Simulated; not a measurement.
# SiGeH6 (singlet): correlated methods under varied settings at distance Ge1–H5 along a hydrogen transfer = 2.156 Å

What do other methods and options give for SiGeH6 (singlet) at this geometry, and how long do they take?

Method: the settings change from run to run; program: unnamed code, Gaussian basis.

8 further runs of the same task are left out: 6 that didn't finish, 2 set aside as unsound or not needed.

**1. The system**

The geometry derives from fragments relaxed apart (PBE0/def2-TZVP) and kept rigid, so it is no stationary point. A hydrogen atom is moved between rigid fragments. No spin-orbit coupling is included. The filled d shell of Ge may be among the frozen orbitals whatever the setting's name suggests; the logs give the count.

8 atoms, charge 0, spin multiplicity 1.

Atoms are counted from 1 here; the program's logs count them from 0.

Bond lengths: Ge1–H2 1.534 Å, Ge1–H3 1.534 Å, Ge1–H4 1.534 Å, H5–Si6 1.688 Å, Si6–H7 1.526 Å, Si6–H8 1.526 Å. Angles: H2–Ge1–H3 109.5°, H2–Ge1–H4 109.5°, H3–Ge1–H4 109.5°, H5–Si6–H7 113.7°, H5–Si6–H8 113.7°, H7–Si6–H8 91.2°.

**2. BCCD on RHF/6-31G**

in.yaml

```yaml
crystal:
  periodic: [false, false, false]
  atoms:
    - {symbol: Ge, position_ang: [-1.101123, 0.016507, 0.000000]}
    - {symbol: H, position_ang: [-1.612573, 1.463106, 0.000001]}
    - {symbol: H, position_ang: [-1.612573, -0.706793, 1.252791]}
    - {symbol: H, position_ang: [-1.612573, -0.706793, -1.252792]}
    - {symbol: H, position_ang: [1.054877, 0.016507, 0.000000]}
    - {symbol: Si, position_ang: [2.742877, 0.016507, 0.000000]}
    - {symbol: H, position_ang: [3.355057, -0.857778, 1.090012]}
    - {symbol: H, position_ang: [3.355057, -0.857777, -1.090013]}
basis:
  gaussian: {orbitals: 6-31G}
magnetization: {spin_polarized: false}
correlation: {method: bccd, electrons: valence}
```

Command:

```bash
$ dft run in.yaml --threads 1 --pin off --events-out ev --progress --plain --max-ram 2393MiB
```

The program printed, shortened:

```text
Functional definition: HF
  name "HF"
  cite "Fock, Z. Phys. 61, 126 (1930) doi:10.1007/BF01340294"
  parent pbe
[...]
585 factors; integrals over basis functions are off by at most 4.2e-4 eV
[...]
mean field -64415.48587315 eV, -2367.2254434537 hartree, gradient 8.8e-7 eV, S^2 0.000000; 0 other end points of the search recorded, 0 dependent functions left out; unrestricted orbitals would lower it
14 core orbitals not correlated: weight in the atoms' cores, before any rotation towards them, 1.000 or more for the frozen orbitals, at most 0.000 for the correlated occupied ones
reference -64415.48587315 eV, -2367.2254434537 hartree; 12, 12 occupied and 28, 28 virtual orbitals, 585 factors
second order -7.68376082 eV of doubles, -0.00000000 eV of singles
cycle   1  -8.03695412 eV  change   -3.5e-1 eV  update   1.1e-1
[...]
cycle  12  -8.66041127 eV  change    1.1e-5 eV  update   8.2e-6
Total energy: -64424.14628442 eV, -2367.5437076978 hartree
```

It took 1.7 s on 1 thread of Intel Xeon Platinum 8375C at 2.90GHz, shared host.

From the report: correlation -8.6604 eV; largest double amplitude 0.30.

**3. HF/6-31G**

Changes to in.yaml since step 2:

```diff
@@ -12,4 +12,5 @@
 basis:
-  gaussian: {orbitals: 6-31G}
-magnetization: {spin_polarized: false}
-correlation: {method: bccd, electrons: valence}
+  gaussian: {orbitals: 6-31G, point_charges: [{charge: -0.50, position_ang: [7.741, 0.121, 0.626]}]}
+magnetization: {spin_polarized: true, initial_magnetization: 0}
+hamiltonian: {xc: hf}
+output: {forces: true, orbitals: {seedname: orbitals}}
```

Same command.

The program printed, shortened:

```text
Functional definition: HF
  name "HF"
  cite "Fock, Z. Phys. 61, 126 (1930) doi:10.1007/BF01340294"
  parent pbe
[...]
585 factors; integrals over basis functions are off by at most 4.2e-4 eV
[...]
mean field -64416.25869141 eV, -2367.2538440008 hartree, gradient 3.3e-5 eV, S^2 0.873013; 3 other end points of the search recorded, 0 dependent functions left out
[...]
reference -64416.25869141 eV, -2367.2538440008 hartree; 26, 26 occupied and 28, 28 virtual orbitals, 585 factors
Total energy: -64416.25869141 eV, -2367.2538440008 hartree
Atom 0 at    -1.101123     0.016507     0.000000 Å, force    -0.077196    -0.133908     0.005599 eV/Å
Atom 1 at    -1.612573     1.463106     0.000001 Å, force     0.038452     0.137245    -0.001112 eV/Å
Atom 2 at    -1.612573    -0.706793     1.252791 Å, force    -0.013090    -0.058578     0.110952 eV/Å
Atom 3 at    -1.612573    -0.706793    -1.252792 Å, force    -0.014011    -0.059314    -0.114461 eV/Å
Atom 4 at     1.054877     0.016507     0.000000 Å, force     0.982598     0.101028    -0.007246 eV/Å
Atom 5 at     2.742877     0.016507     0.000000 Å, force     0.090467    -1.021256     0.037251 eV/Å
Atom 6 at     3.355057    -0.857778     1.090012 Å, force    -0.500482     0.520265     0.359970 eV/Å
Atom 7 at     3.355057    -0.857777    -1.090013 Å, force    -0.485884     0.504937    -0.386467 eV/Å
Dipole moment:     0.179820     0.104681     0.010326 e Å
```

Run time: 2.5 s. Hardware: 1 thread of Intel Xeon Platinum 8375C at 2.90GHz, shared host.

From the report: ⟨S²⟩ of the determinant 0.873 (pure singlet: 0.00). The determinant is far from a pure spin state, so its energy mixes those of several spin states (harmless only where they are near-degenerate, as at dissociation).

**4. BCCD(T)/cc-pVDZ**

Changes to in.yaml since step 3:

```diff
@@ -12,5 +12,6 @@
 basis:
-  gaussian: {orbitals: 6-31G, point_charges: [{charge: -0.50, position_ang: [7.741, 0.121, 0.626]}]}
-magnetization: {spin_polarized: true, initial_magnetization: 0}
-hamiltonian: {xc: hf}
-output: {forces: true, orbitals: {seedname: orbitals}}
+  gaussian: {orbitals: cc-pVDZ}
+magnetization: {spin_polarized: false}
+hamiltonian: {xc: {name: PBE}, pseudopotentials: {relativity: none}}
+correlation: {method: bccd_t, electrons: outside_noble_gas, diis_vectors: 2}
+accuracy: high
```

Same command.

The program printed, shortened:

```text
Functional definition: PBE
  name "PBE"
  cite "Perdew, Burke & Ernzerhof, Phys. Rev. Lett. 77, 3865 (1996) doi:10.1103/PhysRevLett.77.3865"
  parent pbe
[...]
1676 factors; integrals over basis functions are off by at most 4.4e-9 eV
[...]
mean field -64476.16268872 eV, -2369.4552752978 hartree, gradient 7.2e-8 eV, S^2 0.000000; 0 other end points of the search recorded, 0 dependent functions left out; unrestricted orbitals would lower it
[...]
unrestricted determinant -64426.50793461 eV, -2367.6304967416 hartree, S^2 0.8852
19 core orbitals not correlated: weight in the atoms' cores, before any rotation towards them, 0.999 or more for the frozen orbitals, at most 0.000 for the correlated occupied ones
reference -64424.62112793 eV, -2367.5611578748 hartree; 7, 7 occupied and 49, 49 virtual orbitals, 1676 factors
second order -6.62415717 eV of doubles, -0.48929707 eV of singles
cycle   1  -7.87885323 eV  change   -7.8e-1 eV  update   9.9e-2
[...]
cycle  35  -8.32666779 eV  change  -5.2e-10 eV  update  7.0e-10
perturbative correction -0.31308015 eV, -0.0115054831 hartree
Total energy: -64433.26087586 eV, -2367.8786627550 hartree
```

Wall time 13 s (1 thread of Intel Xeon Platinum 8375C at 2.90GHz, shared host); peak memory 0.32 GiB.

From the report: correlation -8.6397 eV; largest double amplitude 0.26.

**5. The runs in one table**

| level | correlated | functions | energy (eV) | time |
| --- | --- | --- | --- | --- |
| BCCD on RHF/6-31G | valence | 54 | -64424.1463 | 1.7 s |
| HF/6-31G (beside a point charge) |  | 54 | -64416.2587 | 2.5 s |
| BCCD(T)/cc-pVDZ (on PBE orbitals) | outside noble gas | 75 | -64433.2609 | 13 s |

**6. Summary of results**

```
quantity                                    value
    runs                                        3
quickest                 BCCD on RHF/6-31G, 1.7 s
 slowest  BCCD(T)/cc-pVDZ (on PBE orbitals), 13 s
```

In words: Total energies in different bases, with other cores or another treatment of relativity can't be set against each other. BCCD(T)/cc-pVDZ (on PBE orbitals) took 8 times as long as BCCD on RHF/6-31G; the jobs differ in more than the method.
